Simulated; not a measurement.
# GaPN (quartet): PBE, r2SCAN, PBE0, B3LYP, r2SCAN0 over vertical spin and charge gaps and displaced geometries, cc-pVDZ

How well do these functionals follow the top wave-function level for GaPN (quartet) over vertical spin and charge gaps and displaced geometries?

Computed with an electronic-structure code, Gaussian basis. Level: cc-pVDZ, all electrons in the functionals.

To be run: PBE, r2SCAN, PBE0, B3LYP, r2SCAN0, at charge 0, quartet; charge 0, doublet; charge 0, sextet; charge 1, triplet; charge 1, quintet; displaced geometry v1; displaced geometry v2 (not every functional at every point).

36 further runs of the same task are left out: 15 for a known fault of the program, 9 that didn't finish, 12 set aside as unsound or not needed.

## 1. The geometry

The geometry is a PBE0/def2-TZVP stationary point (not a proven minimum). No spin-orbit coupling is included. The filled d shell of Ga may be among the frozen orbitals whatever the setting's name suggests; the logs give the count.

3 atoms, charge 0, spin multiplicity 4.

Atoms are counted from 1 here; the program's logs count them from 0.

Bond lengths: Ga1–P2 2.418 Å, Ga1–N3 1.835 Å, P2–N3 1.712 Å. Angles: P2–Ga1–N3 44.9°, Ga1–P2–N3 49.2°, Ga1–N3–P2 85.9°.

Coordinates:

```xyz
3

Ga    0.0000    0.0938    0.8216
P     0.0000    0.2844   -1.5892
N     0.0000   -1.0957   -0.5756
```

No dispersion term is added. B3LYP takes the VWN-RPA correlation.

The geometry shown and the zero of energy belong to the point charge 0, quartet. The yardstick, UCCSD(T), and other wave-function levels (R restricted, U unrestricted, valence and pair active spaces) come from earlier runs.

## 2. PBE, charge 0, quartet

in.yaml

```yaml
crystal:
  periodic: [false, false, false]
  atoms:
    - {symbol: Ga, position_ang: [0.000000, 0.093764, 0.821607]}
    - {symbol: P, position_ang: [0.000000, 0.284432, -1.589191]}
    - {symbol: N, position_ang: [0.000000, -1.095724, -0.575558]}
basis:
  gaussian: {orbitals: cc-pVDZ}
magnetization: {spin_polarized: true, initial_magnetization: 3}
hamiltonian: {xc: {name: PBE}}
output: {orbitals: {seedname: orbitals}}
```

Started as:

```bash
> dft run in.yaml --threads 1 --pin off --events-out ev --progress --plain --max-ram 2393MiB
```

Output, shortened:

```text
Functional definition: PBE
  name "PBE"
  cite "Perdew, Burke & Ernzerhof, Phys. Rev. Lett. 77, 3865 (1996) doi:10.1103/PhysRevLett.77.3865"
  parent pbe
[...]
652 factors; integrals over basis functions are off by at most 9.4e-4 eV
[...]
mean field -63138.92288373 eV, -2320.3126188781 hartree, gradient 6.0e-5 eV, S^2 3.757993; 5 other end points of the search recorded, 0 dependent functions left out
reference -63138.92291514 eV, -2320.3126200323 hartree; 28, 25 occupied and 31, 34 virtual orbitals, 652 factors
Total energy: -63138.92291514 eV, -2320.3126200323 hartree
```

Run time: 8.5 s. Hardware: 1 thread of Arm Neoverse V2, shared host.

From the report: ⟨S²⟩ of the determinant 3.758 (pure quartet: 3.75).

## 3. PBE, charge 0, doublet

in.yaml, as its differences from that of step 2:

```diff
@@ -8,3 +8,3 @@
   gaussian: {orbitals: cc-pVDZ}
-magnetization: {spin_polarized: true, initial_magnetization: 3}
+magnetization: {spin_polarized: true, initial_magnetization: 1}
 hamiltonian: {xc: {name: PBE}}
```

Same command.

Output, shortened:

```text
Functional definition: PBE
  name "PBE"
  cite "Perdew, Burke & Ernzerhof, Phys. Rev. Lett. 77, 3865 (1996) doi:10.1103/PhysRevLett.77.3865"
  parent pbe
[...]
652 factors; integrals over basis functions are off by at most 9.4e-4 eV
[...]
mean field -63140.38619806 eV, -2320.3663946877 hartree, gradient 4.6e-5 eV, S^2 0.753127; 10 other end points of the search recorded, 0 dependent functions left out
reference -63140.38622797 eV, -2320.3663957870 hartree; 27, 26 occupied and 32, 33 virtual orbitals, 652 factors
Total energy: -63140.38622797 eV, -2320.3663957870 hartree
```

Run time: 14 s. Hardware: 1 thread of Arm Neoverse V2, shared host.

From the report: ⟨S²⟩ of the determinant 0.753 (pure doublet: 0.75).

From charge 0, quartet: -1.463 eV.

## 4. PBE, charge 0, sextet

in.yaml, as its differences from that of step 3:

```diff
@@ -8,3 +8,3 @@
   gaussian: {orbitals: cc-pVDZ}
-magnetization: {spin_polarized: true, initial_magnetization: 1}
+magnetization: {spin_polarized: true, initial_magnetization: 5}
 hamiltonian: {xc: {name: PBE}}
```

Launched as before.

Output, shortened:

```text
Functional definition: PBE
  name "PBE"
  cite "Perdew, Burke & Ernzerhof, Phys. Rev. Lett. 77, 3865 (1996) doi:10.1103/PhysRevLett.77.3865"
  parent pbe
[...]
652 factors; integrals over basis functions are off by at most 9.4e-4 eV
[...]
mean field -63134.62302348 eV, -2320.1546019284 hartree, gradient 2.0e-5 eV, S^2 8.757886; 11 other end points of the search recorded, 0 dependent functions left out
reference -63134.62305711 eV, -2320.1546031642 hartree; 29, 24 occupied and 30, 35 virtual orbitals, 652 factors
Total energy: -63134.62305711 eV, -2320.1546031642 hartree
```

It took 13 s on 1 thread of Arm Neoverse V2, shared host.

From the report: ⟨S²⟩ of the determinant 8.758 (pure sextet: 8.75).

From charge 0, quartet: +4.300 eV.

## 5. PBE, charge 1, triplet

in.yaml, as its differences from that of step 4:

```diff
@@ -8,3 +8,4 @@
   gaussian: {orbitals: cc-pVDZ}
-magnetization: {spin_polarized: true, initial_magnetization: 5}
+total_charge: 1
+magnetization: {spin_polarized: true, initial_magnetization: 2}
 hamiltonian: {xc: {name: PBE}}
```

Same command.

Output, shortened:

```text
Functional definition: PBE
  name "PBE"
  cite "Perdew, Burke & Ernzerhof, Phys. Rev. Lett. 77, 3865 (1996) doi:10.1103/PhysRevLett.77.3865"
  parent pbe
[...]
652 factors; integrals over basis functions are off by at most 9.4e-4 eV
[...]
mean field -63131.99042044 eV, -2320.0578555513 hartree, gradient 1.6e-5 eV, S^2 2.004645; 2 other end points of the search recorded, 0 dependent functions left out
reference -63131.99045274 eV, -2320.0578567382 hartree; 27, 25 occupied and 32, 34 virtual orbitals, 652 factors
Total energy: -63131.99045274 eV, -2320.0578567382 hartree
```

Wall time 4.7 s (1 thread of Arm Neoverse V2, shared host).

From the report: ⟨S²⟩ of the determinant 2.005 (pure triplet: 2.00).

From charge 0, quartet: +6.932 eV.

## 6. PBE, charge 1, quintet

in.yaml, as its differences from that of step 5:

```diff
@@ -9,3 +9,3 @@
 total_charge: 1
-magnetization: {spin_polarized: true, initial_magnetization: 2}
+magnetization: {spin_polarized: true, initial_magnetization: 4}
 hamiltonian: {xc: {name: PBE}}
```

Same command.

Output, shortened:

```text
Functional definition: PBE
  name "PBE"
  cite "Perdew, Burke & Ernzerhof, Phys. Rev. Lett. 77, 3865 (1996) doi:10.1103/PhysRevLett.77.3865"
  parent pbe
[...]
652 factors; integrals over basis functions are off by at most 9.4e-4 eV
[...]
mean field -63128.82097916 eV, -2319.9413807324 hartree, gradient 7.8e-6 eV, S^2 6.007459; 9 other end points of the search recorded, 0 dependent functions left out
reference -63128.82101347 eV, -2319.9413819934 hartree; 28, 24 occupied and 31, 35 virtual orbitals, 652 factors
Total energy: -63128.82101347 eV, -2319.9413819934 hartree
```

It took 18 s on 1 thread of Arm Neoverse V2, shared host.

From the report: ⟨S²⟩ of the determinant 6.007 (pure quintet: 6.00).

From charge 0, quartet: +10.102 eV.

## 7. PBE, displaced geometry v1

in.yaml

```yaml
crystal:
  periodic: [false, false, false]
  atoms:
    - {symbol: Ga, position_ang: [-0.005530, 0.092852, 0.831184]}
    - {symbol: P, position_ang: [-0.006363, 0.267378, -1.590767]}
    - {symbol: N, position_ang: [0.041601, -1.053468, -0.619747]}
basis:
  gaussian: {orbitals: cc-pVDZ}
magnetization: {spin_polarized: true, initial_magnetization: 3}
hamiltonian: {xc: {name: PBE}}
output: {orbitals: {seedname: orbitals}}
```

Launched as before.

Output, shortened:

```text
Functional definition: PBE
  name "PBE"
  cite "Perdew, Burke & Ernzerhof, Phys. Rev. Lett. 77, 3865 (1996) doi:10.1103/PhysRevLett.77.3865"
  parent pbe
[...]
652 factors; integrals over basis functions are off by at most 9.8e-4 eV
[...]
mean field -63138.76539163 eV, -2320.3068311501 hartree, gradient 1.5e-5 eV, S^2 3.755865; 9 other end points of the search recorded, 0 dependent functions left out
reference -63138.76542315 eV, -2320.3068323086 hartree; 28, 25 occupied and 31, 34 virtual orbitals, 652 factors
Total energy: -63138.76542315 eV, -2320.3068323086 hartree
```

Run time: 12 s. Hardware: 1 thread of Arm Neoverse V2, shared host.

From the report: ⟨S²⟩ of the determinant 3.756 (pure quartet: 3.75).

From charge 0, quartet: +0.157 eV.

## 8. PBE, displaced geometry v2

in.yaml

```yaml
crystal:
  periodic: [false, false, false]
  atoms:
    - {symbol: Ga, position_ang: [0.055298, 0.094440, 0.818059]}
    - {symbol: P, position_ang: [-0.109576, 0.293482, -1.581145]}
    - {symbol: N, position_ang: [-0.032955, -1.119098, -0.575692]}
basis:
  gaussian: {orbitals: cc-pVDZ}
magnetization: {spin_polarized: true, initial_magnetization: 3}
hamiltonian: {xc: {name: PBE}}
output: {orbitals: {seedname: orbitals}}
```

Launched as before.

Output, shortened:

```text
Functional definition: PBE
  name "PBE"
  cite "Perdew, Burke & Ernzerhof, Phys. Rev. Lett. 77, 3865 (1996) doi:10.1103/PhysRevLett.77.3865"
  parent pbe
[...]
652 factors; integrals over basis functions are off by at most 9.1e-4 eV
[...]
mean field -63138.95001180 eV, -2320.3136158163 hartree, gradient 5.7e-5 eV, S^2 3.759012; 5 other end points of the search recorded, 0 dependent functions left out
reference -63138.95004321 eV, -2320.3136169705 hartree; 28, 25 occupied and 31, 34 virtual orbitals, 652 factors
Total energy: -63138.95004321 eV, -2320.3136169705 hartree
```

Wall time 8.5 s (1 thread of Arm Neoverse V2, shared host).

From the report: ⟨S²⟩ of the determinant 3.759 (pure quartet: 3.75).

From charge 0, quartet: -0.027 eV.

## 9. r2SCAN, charge 0, quartet

in.yaml

```yaml
crystal:
  periodic: [false, false, false]
  atoms:
    - {symbol: Ga, position_ang: [0.000000, 0.093764, 0.821607]}
    - {symbol: P, position_ang: [0.000000, 0.284432, -1.589191]}
    - {symbol: N, position_ang: [0.000000, -1.095724, -0.575558]}
basis:
  gaussian: {orbitals: cc-pVDZ}
magnetization: {spin_polarized: true, initial_magnetization: 3}
hamiltonian: {xc: {name: r2SCAN}}
```

The command is unchanged.

Output, shortened:

```text
Functional definition: r2SCAN
  name "r2SCAN"
  cite "Furness, Kaplan, Ning, Perdew & Sun, J. Phys. Chem. Lett. 11, 8208 (2020) doi:10.1021/acs.jpclett.0c02405"
  cite "Furness, Kaplan, Ning, Perdew & Sun, J. Phys. Chem. Lett. 11, 9248 (2020) doi:10.1021/acs.jpclett.0c03077"
  parent r2scan
[...]
652 factors; integrals over basis functions are off by at most 9.4e-4 eV
[...]
mean field -63150.89267453 eV, -2320.7525005764 hartree, gradient 1.4e-5 eV, S^2 3.773031; 7 other end points of the search recorded, 0 dependent functions left out
reference -63150.89268647 eV, -2320.7525010152 hartree; 28, 25 occupied and 31, 34 virtual orbitals, 652 factors
Total energy: -63150.89268647 eV, -2320.7525010152 hartree
```

Run time: 21 s. Hardware: 1 thread of Arm Neoverse V2, shared host.

From the report: ⟨S²⟩ of the determinant 3.773 (pure quartet: 3.75).

## 10. r2SCAN, charge 0, doublet

in.yaml, as its differences from that of step 9:

```diff
@@ -8,3 +8,4 @@
   gaussian: {orbitals: cc-pVDZ}
-magnetization: {spin_polarized: true, initial_magnetization: 3}
+magnetization: {spin_polarized: true, initial_magnetization: 1}
 hamiltonian: {xc: {name: r2SCAN}}
+output: {forces: true}
```

Launched as before.

Output:

```text
Functional definition: r2SCAN
  name "r2SCAN"
  cite "Furness, Kaplan, Ning, Perdew & Sun, J. Phys. Chem. Lett. 11, 8208 (2020) doi:10.1021/acs.jpclett.0c02405"
  cite "Furness, Kaplan, Ning, Perdew & Sun, J. Phys. Chem. Lett. 11, 9248 (2020) doi:10.1021/acs.jpclett.0c03077"
  parent r2scan
  parameter k0 = 0.174
  parameter k1 = 0.065
  parameter a1 = 4.9479
  exchange = r2scan_x(k0 = k0, k1 = k1, a1 = a1)
  correlation = r2scan_c
652 factors; integrals over basis functions are off by at most 9.4e-4 eV
mean field evaluation 1: about -63140.7622 eV, gradient 4.9e1 eV
mean field evaluation 2: about -63040.3661 eV, gradient 1.1e2 eV
mean field evaluation 4: about -63151.2408 eV, gradient 1.1e1 eV
mean field evaluation 8: about -63152.1446 eV, gradient 4.0e-1 eV
mean field evaluation 16: about -63152.1450 eV, gradient 4.0e-3 eV
mean field evaluation 32: about -63150.5887 eV, gradient 2.5e-3 eV
mean field evaluation 64: about -63151.6931 eV, gradient 1.3e0 eV
mean field evaluation 96: about -63151.9701 eV, gradient 1.5e0 eV
mean field -63152.14497264 eV, -2320.7985216833 hartree, gradient 4.4e-5 eV, S^2 0.755873; 16 other end points of the search recorded, 0 dependent functions left out
the calculation of the forces begins
reference -63152.14498335 eV, -2320.7985220766 hartree; 27, 26 occupied and 32, 33 virtual orbitals, 652 factors
Total energy: -63152.14498335 eV, -2320.7985220766 hartree
Atom 0 at     0.000000     0.093764     0.821607 Å, force     0.000000     1.580310     3.818213 eV/Å
Atom 1 at     0.000000     0.284432    -1.589191 Å, force    -0.000000    -3.413449     0.816008 eV/Å
Atom 2 at     0.000000    -1.095724    -0.575558 Å, force     0.000000     1.833139    -4.634221 eV/Å
Dipole moment:    -0.000000     0.186459    -0.277328 e Å
```

It took 37 s on 1 thread of Arm Neoverse V2, shared host.

From the report: ⟨S²⟩ of the determinant 0.756 (pure doublet: 0.75).

From charge 0, quartet: -1.252 eV.

## 11. r2SCAN, charge 0, sextet

in.yaml, as its differences from that of step 10:

```diff
@@ -8,4 +8,3 @@
   gaussian: {orbitals: cc-pVDZ}
-magnetization: {spin_polarized: true, initial_magnetization: 1}
+magnetization: {spin_polarized: true, initial_magnetization: 5}
 hamiltonian: {xc: {name: r2SCAN}}
-output: {forces: true}
```

Same command.

Output, shortened:

```text
Functional definition: r2SCAN
  name "r2SCAN"
  cite "Furness, Kaplan, Ning, Perdew & Sun, J. Phys. Chem. Lett. 11, 8208 (2020) doi:10.1021/acs.jpclett.0c02405"
  cite "Furness, Kaplan, Ning, Perdew & Sun, J. Phys. Chem. Lett. 11, 9248 (2020) doi:10.1021/acs.jpclett.0c03077"
  parent r2scan
[...]
652 factors; integrals over basis functions are off by at most 9.4e-4 eV
[...]
mean field -63146.93985220 eV, -2320.6072370351 hartree, gradient 7.2e-6 eV, S^2 8.768458; 4 other end points of the search recorded, 0 dependent functions left out
reference -63146.93986440 eV, -2320.6072374835 hartree; 29, 24 occupied and 30, 35 virtual orbitals, 652 factors
Total energy: -63146.93986440 eV, -2320.6072374835 hartree
```

Wall time 19 s (1 thread of Arm Neoverse V2, shared host).

From the report: ⟨S²⟩ of the determinant 8.768 (pure sextet: 8.75).

From charge 0, quartet: +3.953 eV.

## 12. r2SCAN, charge 1, triplet

in.yaml, as its differences from that of step 11:

```diff
@@ -8,3 +8,4 @@
   gaussian: {orbitals: cc-pVDZ}
-magnetization: {spin_polarized: true, initial_magnetization: 5}
+total_charge: 1
+magnetization: {spin_polarized: true, initial_magnetization: 2}
 hamiltonian: {xc: {name: r2SCAN}}
```

The command is unchanged.

Output, shortened:

```text
Functional definition: r2SCAN
  name "r2SCAN"
  cite "Furness, Kaplan, Ning, Perdew & Sun, J. Phys. Chem. Lett. 11, 8208 (2020) doi:10.1021/acs.jpclett.0c02405"
  cite "Furness, Kaplan, Ning, Perdew & Sun, J. Phys. Chem. Lett. 11, 9248 (2020) doi:10.1021/acs.jpclett.0c03077"
  parent r2scan
[...]
652 factors; integrals over basis functions are off by at most 9.4e-4 eV
[...]
mean field -63143.79032123 eV, -2320.4914939070 hartree, gradient 1.8e-5 eV, S^2 2.012716; 4 other end points of the search recorded, 0 dependent functions left out
reference -63143.79033368 eV, -2320.4914943643 hartree; 27, 25 occupied and 32, 34 virtual orbitals, 652 factors
Total energy: -63143.79033368 eV, -2320.4914943643 hartree
```

Wall time 15 s (1 thread of Arm Neoverse V2, shared host).

From the report: ⟨S²⟩ of the determinant 2.013 (pure triplet: 2.00).

From charge 0, quartet: +7.102 eV.

## 13. r2SCAN, charge 1, quintet

in.yaml, as its differences from that of step 12:

```diff
@@ -9,3 +9,3 @@
 total_charge: 1
-magnetization: {spin_polarized: true, initial_magnetization: 2}
+magnetization: {spin_polarized: true, initial_magnetization: 4}
 hamiltonian: {xc: {name: r2SCAN}}
```

Same command.

Output, shortened:

```text
Functional definition: r2SCAN
  name "r2SCAN"
  cite "Furness, Kaplan, Ning, Perdew & Sun, J. Phys. Chem. Lett. 11, 8208 (2020) doi:10.1021/acs.jpclett.0c02405"
  cite "Furness, Kaplan, Ning, Perdew & Sun, J. Phys. Chem. Lett. 11, 9248 (2020) doi:10.1021/acs.jpclett.0c03077"
  parent r2scan
[...]
652 factors; integrals over basis functions are off by at most 9.4e-4 eV
[...]
mean field -63140.92425830 eV, -2320.3861680368 hartree, gradient 1.2e-6 eV, S^2 6.020819; 4 other end points of the search recorded, 0 dependent functions left out
reference -63140.92427068 eV, -2320.3861684918 hartree; 28, 24 occupied and 31, 35 virtual orbitals, 652 factors
Total energy: -63140.92427068 eV, -2320.3861684918 hartree
```

It took 29 s on 1 thread of Arm Neoverse V2, shared host.

From the report: ⟨S²⟩ of the determinant 6.021 (pure quintet: 6.00).

From charge 0, quartet: +9.968 eV.

## 14. r2SCAN, displaced geometry v1

in.yaml

```yaml
crystal:
  periodic: [false, false, false]
  atoms:
    - {symbol: Ga, position_ang: [-0.005530, 0.092852, 0.831184]}
    - {symbol: P, position_ang: [-0.006363, 0.267378, -1.590767]}
    - {symbol: N, position_ang: [0.041601, -1.053468, -0.619747]}
basis:
  gaussian: {orbitals: cc-pVDZ}
magnetization: {spin_polarized: true, initial_magnetization: 3}
hamiltonian: {xc: {name: r2SCAN}}
output: {forces: true}
```

Same command.

Output:

```text
Functional definition: r2SCAN
  name "r2SCAN"
  cite "Furness, Kaplan, Ning, Perdew & Sun, J. Phys. Chem. Lett. 11, 8208 (2020) doi:10.1021/acs.jpclett.0c02405"
  cite "Furness, Kaplan, Ning, Perdew & Sun, J. Phys. Chem. Lett. 11, 9248 (2020) doi:10.1021/acs.jpclett.0c03077"
  parent r2scan
  parameter k0 = 0.174
  parameter k1 = 0.065
  parameter a1 = 4.9479
  exchange = r2scan_x(k0 = k0, k1 = k1, a1 = a1)
  correlation = r2scan_c
652 factors; integrals over basis functions are off by at most 9.8e-4 eV
mean field evaluation 1: about -63140.1950 eV, gradient 4.6e1 eV
mean field evaluation 2: about -63020.0389 eV, gradient 1.1e2 eV
mean field evaluation 4: about -63145.7770 eV, gradient 2.3e1 eV
mean field evaluation 8: about -63150.7420 eV, gradient 3.1e-1 eV
mean field evaluation 16: about -63150.7439 eV, gradient 1.5e-3 eV
mean field evaluation 32: about -63150.7439 eV, gradient 1.1e-5 eV
mean field evaluation 64: about -63148.0695 eV, gradient 1.2e1 eV
mean field -63150.74388359 eV, -2320.7470326102 hartree, gradient 4.2e-5 eV, S^2 3.767921; 8 other end points of the search recorded, 0 dependent functions left out
the calculation of the forces begins
reference -63150.74389568 eV, -2320.7470330546 hartree; 28, 25 occupied and 31, 34 virtual orbitals, 652 factors
Total energy: -63150.74389568 eV, -2320.7470330546 hartree
Atom 0 at    -0.005530     0.092852     0.831184 Å, force     0.008214    -0.206853    -0.140459 eV/Å
Atom 1 at    -0.006363     0.267378    -1.590767 Å, force    -0.089919     2.483171    -1.930827 eV/Å
Atom 2 at     0.041601    -1.053468    -0.619747 Å, force     0.081705    -2.276318     2.071287 eV/Å
Dipole moment:    -0.011909     0.270058     0.677364 e Å
```

Run time: 25 s. Hardware: 1 thread of Arm Neoverse V2, shared host.

From the report: ⟨S²⟩ of the determinant 3.768 (pure quartet: 3.75).

From charge 0, quartet: +0.149 eV.

## 15. r2SCAN, displaced geometry v2

in.yaml

```yaml
crystal:
  periodic: [false, false, false]
  atoms:
    - {symbol: Ga, position_ang: [0.055298, 0.094440, 0.818059]}
    - {symbol: P, position_ang: [-0.109576, 0.293482, -1.581145]}
    - {symbol: N, position_ang: [-0.032955, -1.119098, -0.575692]}
basis:
  gaussian: {orbitals: cc-pVDZ}
magnetization: {spin_polarized: true, initial_magnetization: 3}
hamiltonian: {xc: {name: r2SCAN}}
```

Launched as before.

Output, shortened:

```text
Functional definition: r2SCAN
  name "r2SCAN"
  cite "Furness, Kaplan, Ning, Perdew & Sun, J. Phys. Chem. Lett. 11, 8208 (2020) doi:10.1021/acs.jpclett.0c02405"
  cite "Furness, Kaplan, Ning, Perdew & Sun, J. Phys. Chem. Lett. 11, 9248 (2020) doi:10.1021/acs.jpclett.0c03077"
  parent r2scan
[...]
652 factors; integrals over basis functions are off by at most 9.1e-4 eV
[...]
mean field -63150.91114391 eV, -2320.7531793138 hartree, gradient 8.0e-5 eV, S^2 3.775440; 6 other end points of the search recorded, 0 dependent functions left out
reference -63150.91115578 eV, -2320.7531797499 hartree; 28, 25 occupied and 31, 34 virtual orbitals, 652 factors
Total energy: -63150.91115578 eV, -2320.7531797499 hartree
```

Run time: 20 s. Hardware: 1 thread of Arm Neoverse V2, shared host.

From the report: ⟨S²⟩ of the determinant 3.775 (pure quartet: 3.75).

From charge 0, quartet: -0.018 eV.

## 16. PBE0, charge 0, quartet

in.yaml

```yaml
crystal:
  periodic: [false, false, false]
  atoms:
    - {symbol: Ga, position_ang: [0.000000, 0.093764, 0.821607]}
    - {symbol: P, position_ang: [0.000000, 0.284432, -1.589191]}
    - {symbol: N, position_ang: [0.000000, -1.095724, -0.575558]}
basis:
  gaussian: {orbitals: cc-pVDZ}
magnetization: {spin_polarized: true, initial_magnetization: 3}
hamiltonian: {xc: {name: PBE0}}
output: {orbitals: {seedname: orbitals}}
```

Same command.

Output, shortened:

```text
Functional definition: PBE0
  name "PBE0"
  cite "Adamo & Barone, J. Chem. Phys. 110, 6158 (1999) doi:10.1063/1.478522"
  cite "Perdew, Burke & Ernzerhof, Phys. Rev. Lett. 77, 3865 (1996) doi:10.1103/PhysRevLett.77.3865"
  parent pbe
[...]
652 factors; integrals over basis functions are off by at most 9.4e-4 eV
[...]
mean field -63140.56439743 eV, -2320.3729433939 hartree, gradient 4.0e-5 eV, S^2 3.772765; 1 other end points of the search recorded, 0 dependent functions left out
reference -63140.56442110 eV, -2320.3729442636 hartree; 28, 25 occupied and 31, 34 virtual orbitals, 652 factors
Total energy: -63140.56442110 eV, -2320.3729442636 hartree
```

It took 3.7 s on 1 thread of Arm Neoverse V2, shared host.

From the report: ⟨S²⟩ of the determinant 3.773 (pure quartet: 3.75).

[end of part 1 of 3]
